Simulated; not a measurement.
**Fe²⁺ in [Ar] 3d6: an all-electron calculation**

What are the levels of the iron ion Fe2+, how large are its shells, and how does its energy divide?

Program: a radial shooting solver on a logarithmic mesh, Libxc functionals. Level of theory: Dirac Kohn-Sham, exchange-only LDA, spin-unpolarised, spherical densities, finite nucleus; open shells fill j = l - 1/2 first. These are calculated values, not measurements, unless marked.

## Step 1: The atom as given

```
element            : iron (Z = 26)
charge             : +2
electrons          : 24
configuration      : [Ar] 3d6
nuclear rms radius : 3.7377 fm
```

## Step 2: The run

Input:

```text
Z 26
configuration [Ar] 3d6
relativity Dirac
functional lda,
spin unpolarised
j_filling energy
nucleus finite rms 3.7377 fm
c 137.035999084
```

Q: Predict the outcome of this run.

As calculated:

| quantity | value |
| --- | --- |
| total energy | -1267.15995 hartree |
| exchange-correlation share of it | 4.00 % |
| −T/E | 1.0147 |
| highest occupied level | 3d5/2, -24.398 eV |
| most extended occupied level | 3d5/2, <r> = 1.09 bohr |
| radius at density 0.001 e/bohr³ | 3.08 bohr |
| maxima of the radial density | 3 |
| ionisation energy, NIST | 30.65 (exp.) eV |

3 principal shells are occupied and 3 maxima appear in the radial density. Relativity lifts −T/E to 1.015. Minus the highest eigenvalue, 24.398 eV, is 80 % of the tabulated ionisation energy (30.65 eV); the potential of a semilocal functional falls off too fast, so its top eigenvalue is too shallow. Spin polarisation and multiplet splitting are left out.

**Sources of the measured values.**

NIST reports: ionisation energy of Fe²⁺ 30.651 ± 0.012 eV.

Timing: the run behind this took 0.08 s (wall time) on one thread (processor not recorded).
